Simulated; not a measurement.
**Rb2O3: lattice vibrations and screening**

This session takes Rb2O3 and sets out to relax the cell, tighten the relaxation for response calculations and get the zone-centre modes.

Method: DFT LDA, scalar-relativistic, plane waves, PAW.

### 1 The starting structure

It takes space group I-43d (No. 220, cubic). The conventional cell has a = 9.288 Å, b = 9.288 Å, c = 9.288 Å, α = 90.00°, β = 90.00°, γ = 90.00°. Rb (site symmetry 3) has 9 O at 2.87 to 3.15 Å as nearest neighbours. Around O (site symmetry 2) lie 1 O at 1.32 Å.

Structure file:

```
CELL_PARAMETERS angstrom
-4.64420 4.64420 4.64420
4.64420 -4.64420 4.64420
4.64420 4.64420 -4.64420
ATOMIC_POSITIONS crystal
Rb 0.89246 0.89246 0.89246
Rb 0.10754 0.50000 0.00000
Rb 0.50000 0.00000 0.60754
Rb 0.00000 0.10754 0.50000
Rb 0.60754 0.50000 0.00000
Rb 0.39246 0.39246 0.39246
Rb 0.00000 0.60754 0.50000
Rb 0.50000 0.00000 0.10754
O 0.25000 0.19590 0.94590
O 0.80410 0.25000 0.05410
O 0.75000 0.30410 0.55410
O 0.69590 0.75000 0.44590
O 0.94590 0.25000 0.19590
O 0.05410 0.80410 0.25000
O 0.55410 0.75000 0.30410
O 0.44590 0.69590 0.75000
O 0.75000 0.44590 0.69590
O 0.19590 0.94590 0.25000
O 0.25000 0.05410 0.80410
O 0.30410 0.55410 0.75000
```

The structure comes from the Crystallography Open Database.

(A quick probe on a coarse mesh, which set the mesh and smearing, is not shown.)

### 3 Rough relaxation on the coarse mesh

Contents of input.yaml:

```yaml
crystal:
  lattice:
    - [-4.6442, 4.6442, 4.6442]
    - [4.6442, -4.6442, 4.6442]
    - [4.6442, 4.6442, -4.6442]
  atoms:
    - { symbol: Rb, position: [0.89246, 0.89246, 0.89246] }
    - { symbol: Rb, position: [0.10754, 0.5, 0.0] }
    - { symbol: Rb, position: [0.5, 0.0, 0.60754] }
    - { symbol: Rb, position: [0.0, 0.10754, 0.5] }
    - { symbol: Rb, position: [0.60754, 0.5, 0.0] }
    - { symbol: Rb, position: [0.39246, 0.39246, 0.39246] }
    - { symbol: Rb, position: [0.0, 0.60754, 0.5] }
    - { symbol: Rb, position: [0.5, 0.0, 0.10754] }
    - { symbol: O, position: [0.25, 0.1959, 0.9459] }
    - { symbol: O, position: [0.8041, 0.25, 0.0541] }
    - { symbol: O, position: [0.75, 0.3041, 0.5541] }
    - { symbol: O, position: [0.6959, 0.75, 0.4459] }
    - { symbol: O, position: [0.9459, 0.25, 0.1959] }
    - { symbol: O, position: [0.0541, 0.8041, 0.25] }
    - { symbol: O, position: [0.5541, 0.75, 0.3041] }
    - { symbol: O, position: [0.4459, 0.6959, 0.75] }
    - { symbol: O, position: [0.75, 0.4459, 0.6959] }
    - { symbol: O, position: [0.1959, 0.9459, 0.25] }
    - { symbol: O, position: [0.25, 0.0541, 0.8041] }
    - { symbol: O, position: [0.3041, 0.5541, 0.75] }
basis:
  ecutwfc: 420
kpoints:
  mp_grid: { grid: [4, 4, 4] }
hamiltonian:
  xc: lda
scf:
  occupations: { method: gaussian, width: 0.1 }
output:
  forces: true
  stress: true
  eigenvalues: true
relax:
  adjacent_minimum: "off"
  f_tol: 0.05
  max_steps: 80
  cell: { stress_tol: 0.5 }
```

Started as:

```console
$ dft run input.yaml --threads 8 --pin off --max-ram 22528MiB --backend cpu --events-out ev --progress --plain --runs-dir out
```

Further runs follow: relaxing cell and atoms; relaxing to 0.001 eV/Å, with the smearing for a metal; zone-centre modes.

Before running it: what results should come out? Wanted: relaxed cell; volume; formation energy; optical modes at Γ.

As calculated:

```
                                                               quantity                                                                      value
                                            relaxed cell (conventional)  a = 8.897 Å, b = 8.897 Å, c = 8.897 Å, α = 90.00°, β = 90.00°, γ = 90.00°
                                                   space group (0.01 Å)                                                            I-43d (No. 220)
                                                                 volume                                                              17.61 Å³/atom
formation energy (elements from runs with the same settings, not shown)                                                              -1.18 eV/atom
                                                     optical modes at Γ                                                           22i to 1103 cm⁻¹
```

Relaxation lowered the volume by 12.1 %. LDA usually gives cells that are too small. A measured lattice constant a of Rb2O3 is 9.32265 Å (powder; “Exotic magnetism in the alkali sesquoxides Rb4O6 and Cs4O6”, 2009, arxiv:0904.4338); the calculated 8.897 Å misses it by -4.6 %. That is the cell relaxed with LDA, without thermal expansion or zero-point motion. The structure is unstable at the zone centre: 3 of 57 optical modes are imaginary (lowest 22i cm⁻¹). A semilocal functional can close a small gap, so the metal found here is not certain. With holes in the anion's p shell and no spin polarisation, a magnetic state may well lie lower, so these values are doubtful. In a metal such response values depend on mesh and smearing, which were not converged here.

**Sources of the measured values.**

From “Exotic magnetism in the alkali sesquoxides Rb4O6 and Cs4O6”, 2009, arxiv:0904.4338, for a powder of Rb2O3: lattice constant a 9.32265 ± 0.000074 Å.

Wall-clock times: LDA single point (20 atoms), 5.6 s; LDA cell relaxation (3 runs, 20 atoms), 26 to 73 s each; LDA phonon run, 6.4 min. They ran on 8 threads of Intel Xeon Platinum 8488C (Sapphire Rapids). The times give a sense of scale, and aren't a controlled comparison. The hosts were shared with other jobs. The program was a development build.
